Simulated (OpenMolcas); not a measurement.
# Au⁶⁺ among point charges: CASSCF and CASPT2 levels and susceptibility, part 2 of 2

How does a field of 6 point charges split the states of Au⁶⁺, and what χT follows?

OpenMolcas 26.06; ANO-RCC-VDZP, DKH2, active space 5 electrons in 5 orbitals (5d), orbitals: per spin and parity. Surroundings: 6 point charges of -1.7 e arranged as a trigonal antiprism (D3d), 2.32 Å from the ion, with a polar angle of 53.1° against the regular 54.74°.

### Step 7. CASPT2: IPEA 0.25, imaginary shift 0.1 (closed shells correlated: 5s 5p)

a.inp reads:

```
>>> COPY JOB001 $Project.JobIph
&CASPT2
Multistate=1 1
Frozen=14 16
IPEA=0.25
Imaginary=0.1
MaxIter=60
WThr=0.0 0.3 0.05
PrWF=0.5
NoMix
>>> COPY JOB002 $Project.JobIph
&CASPT2
Multistate=24 1 2 3 4 5 6 7 8 9 10 11 12 13 14 15 16 17 18 19 20 21 22
23 24
NoMult
Frozen=14 16
IPEA=0.25
Imaginary=0.1
MaxIter=60
WThr=0.0 0.3 0.05
PrWF=0.5
NoMix
>>> COPY JOB003 $Project.JobIph
&CASPT2
Multistate=75 1 2 3 4 5 6 7 8 9 10 11 12 13 14 15 16 17 18 19 20 21 22
23 24 25 26 27 28 29 30 31 32 33 34 35 36 37 38 39 40 41 42 43 44 45 46
47 48 49 50 51 52 53 54 55 56 57 58 59 60 61 62 63 64 65 66 67 68 69 70
71 72 73 74 75
NoMult
Frozen=14 16
IPEA=0.25
Imaginary=0.1
MaxIter=60
WThr=0.0 0.3 0.05
PrWF=0.5
NoMix
```

Output:

```text
Orbital specifications:
      -----------------------

      Symmetry species                           1   2
                                                ag  au
      Frozen orbitals                           14  16
      Inactive orbitals                          1   3
      Active orbitals                            5   0
      Secondary orbitals                         7  13
      Deleted orbitals                           0   0
      Number of basis functions                 27  32
Type of calculation                        SS-CASPT2
      Fock operator                              state-specific
      IPEA shift                                 0.25
      Real shift                                 0.00
      Imaginary shift                            0.10
      The input orbitals will be transformed to quasi-canonical
Reference energy:      -18998.9025636440
      E2 (Non-variational):      -0.1460124901
      Shift correction:          -0.0000505461
      E2 (Variational):          -0.1460630362
      Total energy:          -18999.0486266801
      Residual norm:              0.0000005118
      Reference weight:           0.97418
      Contributions to the CASPT2 correlation energy
      Active & Virtual Only:         -0.0314017153
      One Inactive Excited:          -0.0775707585
      Two Inactive Excited:          -0.0370400162
::    CASPT2 Root  1     Total energy: -18999.04862668
Orbital specifications:
      -----------------------

      Symmetry species                           1   2
                                                ag  au
      Frozen orbitals                           14  16
      Inactive orbitals                          1   3
      Active orbitals                            5   0
      Secondary orbitals                         7  13
      Deleted orbitals                           0   0
      Number of basis functions                 27  32
Type of calculation                        SS-CASPT2
      Fock operator                              state-specific
      IPEA shift                                 0.25
      Real shift                                 0.00
      Imaginary shift                            0.10
      The input orbitals will be transformed to quasi-canonical
Reference energy:      -18998.7598321435
      E2 (Non-variational):      -0.1534644368
      Shift correction:          -0.0000575068
      E2 (Variational):          -0.1535219435
      Total energy:          -18998.9133540870
      Residual norm:              0.0000002298
      Reference weight:           0.97240
      Contributions to the CASPT2 correlation energy
      Active & Virtual Only:         -0.0338917102
      One Inactive Excited:          -0.0821235792
      Two Inactive Excited:          -0.0374491474
Reference energy:      -18998.7595697195
      E2 (Non-variational):      -0.1532754988
      Shift correction:          -0.0000574189
      E2 (Variational):          -0.1533329177
      Total energy:          -18998.9129026372
      Residual norm:              0.0000002355
      Reference weight:           0.97247
      Contributions to the CASPT2 correlation energy
      Active & Virtual Only:         -0.0338643323
      One Inactive Excited:          -0.0818976395
      Two Inactive Excited:          -0.0375135270
::    CASPT2 Root  1     Total energy: -18998.91335409
::    CASPT2 Root  2     Total energy: -18998.91290264
::    CASPT2 Root  3     Total energy: -18998.91295802
::    CASPT2 Root  4     Total energy: -18998.91070295
::    CASPT2 Root  5     Total energy: -18998.90997134
::    CASPT2 Root  6     Total energy: -18998.91002474
::    CASPT2 Root  7     Total energy: -18998.90956106
::    CASPT2 Root  8     Total energy: -18998.90940949
::    CASPT2 Root  9     Total energy: -18998.90956752
::    CASPT2 Root 10     Total energy: -18998.88782575
::    CASPT2 Root 11     Total energy: -18998.88781270
::    CASPT2 Root 12     Total energy: -18998.88744418
::    CASPT2 Root 13     Total energy: -18998.88362697
::    CASPT2 Root 14     Total energy: -18998.88350423
::    CASPT2 Root 15     Total energy: -18998.88362201
::    CASPT2 Root 16     Total energy: -18998.88166524
::    CASPT2 Root 17     Total energy: -18998.88178587
::    CASPT2 Root 18     Total energy: -18998.82245563
::    CASPT2 Root 19     Total energy: -18998.82244226
::    CASPT2 Root 20     Total energy: -18998.82185101
::    CASPT2 Root 21     Total energy: -18998.82091372
::    CASPT2 Root 22     Total energy: -18998.81969260
::    CASPT2 Root 23     Total energy: -18998.81968504
::    CASPT2 Root 24     Total energy: -18998.81960299
Orbital specifications:
      -----------------------

      Symmetry species                           1   2
                                                ag  au
      Frozen orbitals                           14  16
      Inactive orbitals                          1   3
      Active orbitals                            5   0
      Secondary orbitals                         7  13
      Deleted orbitals                           0   0
      Number of basis functions                 27  32
Type of calculation                        SS-CASPT2
      Fock operator                              state-specific
      IPEA shift                                 0.25
      Real shift                                 0.00
      Imaginary shift                            0.10
      The input orbitals will be transformed to quasi-canonical
Reference energy:      -18998.6966014210
      E2 (Non-variational):      -0.1526440761
      Shift correction:          -0.0000543825
      E2 (Variational):          -0.1526984586
      Total energy:          -18998.8492998796
      Residual norm:              0.0000001337
      Reference weight:           0.97281
      Contributions to the CASPT2 correlation energy
      Active & Virtual Only:         -0.0313955340
      One Inactive Excited:          -0.0882504512
      Two Inactive Excited:          -0.0329980909
Reference energy:      -18998.6966014188
      E2 (Non-variational):      -0.1525462773
      Shift correction:          -0.0000542111
      E2 (Variational):          -0.1526004884
      Total energy:          -18998.8492019072
      Residual norm:              0.0000001337
      Reference weight:           0.97285
      Contributions to the CASPT2 correlation energy
      Active & Virtual Only:         -0.0313677624
      One Inactive Excited:          -0.0881967677
      Two Inactive Excited:          -0.0329817471
::    CASPT2 Root  1     Total energy: -18998.84929988
::    CASPT2 Root  2     Total energy: -18998.84920191
::    CASPT2 Root  3     Total energy: -18998.84912728
::    CASPT2 Root  4     Total energy: -18998.84779726
::    CASPT2 Root  5     Total energy: -18998.84739896
::    CASPT2 Root  6     Total energy: -18998.84743249
::    CASPT2 Root  7     Total energy: -18998.84847191
::    CASPT2 Root  8     Total energy: -18998.84647959
::    CASPT2 Root  9     Total energy: -18998.84637155
::    CASPT2 Root 10     Total energy: -18998.84630413
::    CASPT2 Root 11     Total energy: -18998.84559657
::    CASPT2 Root 12     Total energy: -18998.84564433
::    CASPT2 Root 13     Total energy: -18998.84479855
::    CASPT2 Root 14     Total energy: -18998.83383451
::    CASPT2 Root 15     Total energy: -18998.83381529
::    CASPT2 Root 16     Total energy: -18998.83350617
::    CASPT2 Root 17     Total energy: -18998.82955953
::    CASPT2 Root 18     Total energy: -18998.82954895
::    CASPT2 Root 19     Total energy: -18998.82236232
::    CASPT2 Root 20     Total energy: -18998.82241355
::    CASPT2 Root 21     Total energy: -18998.82239931
::    CASPT2 Root 22     Total energy: -18998.81910033
::    CASPT2 Root 23     Total energy: -18998.81770102
::    CASPT2 Root 24     Total energy: -18998.81766305
::    CASPT2 Root 25     Total energy: -18998.81741691
::    CASPT2 Root 26     Total energy: -18998.80620915
::    CASPT2 Root 27     Total energy: -18998.80634574
::    CASPT2 Root 28     Total energy: -18998.80542834
::    CASPT2 Root 29     Total energy: -18998.80441701
::    CASPT2 Root 30     Total energy: -18998.80448399
```

This run took 6.5 s in all on 1 thread, shared host.

SS-CASPT2: lowest energy less the reference's lowest, -0.1461 hartree; reference weights 0.967 to 0.974.

Spin-free states, with their symmetry labels:

```tsv
state	degeneracy	E (cm-1)	free-ion L (%)
6A1	1	0	S (100)
4A2	1	29689	G (90)
4E	2	29782	G (90)
4A1	1	30271	G (99)
4E	2	30425	G (100)
4A1	1	30520	G (100)
4E	2	30538	G (100)
4E	2	35293	P (73)
4A2	1	35375	P (91)
4A1	1	36214	D (99)
4E	2	36227	D (95)
4E	2	36631	D (85)
2E	2	43758	I (90)
2A1	1	43785	I (90)
2A2	1	43929	I (95)
2A2	1	44077	I (94)
2E	2	44161	I (96)
2A1	1	44366	I (96)
2E	2	44397	I (97)
2E	2	44555	I (99)
2A1	1	44735	I (100)
2E	2	47144	D (64)
2A1	1	47213	D (63)
2E	2	48081	D (91)
```

With spin-orbit coupling:

```json
{"E (cm-1)": "0", "Degeneracy": "2", "Label": "E1/2", "2S+1": "6", "g": "0.85 0.85 7.70"}
{"E (cm-1)": "130", "Degeneracy": "2", "Label": "E1/2", "2S+1": "6", "g": "0.18 4.80 4.80"}
{"E (cm-1)": "140", "Degeneracy": "2", "Label": "E3/2", "2S+1": "6", "g": "0.00 0.00 5.66"}
{"E (cm-1)": "19220", "Degeneracy": "2", "Label": "E1/2", "2S+1": "4", "g": "1.06 1.06 3.46"}
{"E (cm-1)": "20670", "Degeneracy": "2", "Label": "E1/2", "2S+1": "4", "g": "1.04 2.08 2.08"}
{"E (cm-1)": "20810", "Degeneracy": "2", "Label": "E3/2", "2S+1": "4", "g": "0.00 0.00 3.22"}
{"E (cm-1)": "28880", "Degeneracy": "2", "Label": "E1/2", "2S+1": "4", "g": "0.23 0.23 7.54"}
{"E (cm-1)": "29280", "Degeneracy": "2", "Label": "E1/2", "2S+1": "4", "g": "0.01 0.01 4.45"}
{"E (cm-1)": "29320", "Degeneracy": "2", "Label": "E3/2", "2S+1": "4", "g": "0.00 0.00 3.63"}
{"E (cm-1)": "29530", "Degeneracy": "2", "Label": "E1/2", "2S+1": "4", "g": "0.59 3.83 3.83"}
{"E (cm-1)": "29680", "Degeneracy": "2", "Label": "E3/2", "2S+1": "4", "g": "0.00 0.00 4.23"}
{"E (cm-1)": "30110", "Degeneracy": "2", "Label": "E1/2", "2S+1": "4", "g": "1.73 3.27 3.27"}
{"E (cm-1)": "31320", "Degeneracy": "2", "Label": "E1/2", "2S+1": "4", "g": "2.71 4.86 4.86"}
{"E (cm-1)": "31430", "Degeneracy": "2", "Label": "E3/2", "2S+1": "4", "g": "0.00 0.00 7.75"}
{"E (cm-1)": "31540", "Degeneracy": "2", "Label": "E1/2", "2S+1": "4", "g": "1.36 1.36 4.18"}
{"E (cm-1)": "31620", "Degeneracy": "2", "Label": "E3/2", "2S+1": "4", "g": "0.00 0.00 4.37"}
{"E (cm-1)": "31700", "Degeneracy": "2", "Label": "E1/2", "2S+1": "4", "g": "1.06 4.49 4.49"}
{"E (cm-1)": "31780", "Degeneracy": "2", "Label": "E1/2", "2S+1": "4", "g": "1.84 4.82 4.82"}
{"E (cm-1)": "32350", "Degeneracy": "2", "Label": "E1/2", "2S+1": "4", "g": "1.20 1.20 2.31"}
{"E (cm-1)": "32390", "Degeneracy": "2", "Label": "E3/2", "2S+1": "4", "g": "0.00 0.00 3.73"}
{"E (cm-1)": "33040", "Degeneracy": "2", "Label": "E3/2", "2S+1": "4", "g": "0.00 0.00 7.71"}
{"E (cm-1)": "33250", "Degeneracy": "2", "Label": "E1/2", "2S+1": "4", "g": "0.35 2.50 2.50"}
{"E (cm-1)": "33470", "Degeneracy": "2", "Label": "E1/2", "2S+1": "4", "g": "1.68 1.68 3.16"}
{"E (cm-1)": "33540", "Degeneracy": "2", "Label": "E1/2", "2S+1": "4", "g": "0.47 2.97 2.97"}
```

Powder χT (cm³ K/mol): 1.94 at 2 K, 2.00 at 5 K, 2.10 at 10 K, 2.30 at 20 K, 2.88 at 50 K, 3.46 at 100 K, 3.68 at 150 K, 3.76 at 200 K, 3.80 at 250 K, 3.83 at 300 K.

### Step 8. The methods side by side

A. CASSCF
B. SS-CASPT2, IPEA 0.25, imaginary shift 0.1 (closed shells correlated: 5s 5p)

```tsv
method	ground state	first gap with spin-orbit (cm-1)	χT at 300 K
A	6A1	123.1	3.92
B	6A1	134.0	3.83
```

### Step 9. Results

What follows sums up all 2 parts.

```
                 quantity                                                                        value
                   method  SS-CASPT2, IPEA 0.25, imaginary shift 0.1 (closed shells correlated: 5s 5p)
   spin-free ground state                                              6A1, 1-fold in its orbital part
             lowest level                                            2-fold E1/2, g = 0.85, 0.85, 7.70
               next level                                                                   134.0 cm⁻¹
              χT at 300 K                                                               3.83 cm³ K/mol
effective moment at 300 K                                                                      5.53 μB
```

Cost by method:

```tsv
method	time of its own steps	time with the reference
A. CASSCF	23 s	23 s
B. SS-CASPT2, IPEA 0.25, imaginary shift 0.1, +5s 5p	6.5 s	30 s
```

Times are of one thread on a shared host.

**Reading.** The spin-free ground state (6A1) comes to 100 % from free-ion S terms and keeps the highest spin of the shell. χT at 300 K is 3.83, against 4.39 cm³ K/mol for the spin alone, so spin-orbit coupling lowers it. An active space of the d shell alone favours high spin; real ions in strong fields can be low spin. CASPT2 does not keep the components of a term degenerate, and the means are used. The field of point charges can differ much from that of real complexes. With metal d orbitals alone active, the gaps between spin states are rough; where two lie within a few thousand cm-1, their order is open. This is an electrostatic model: the charges have no orbitals.
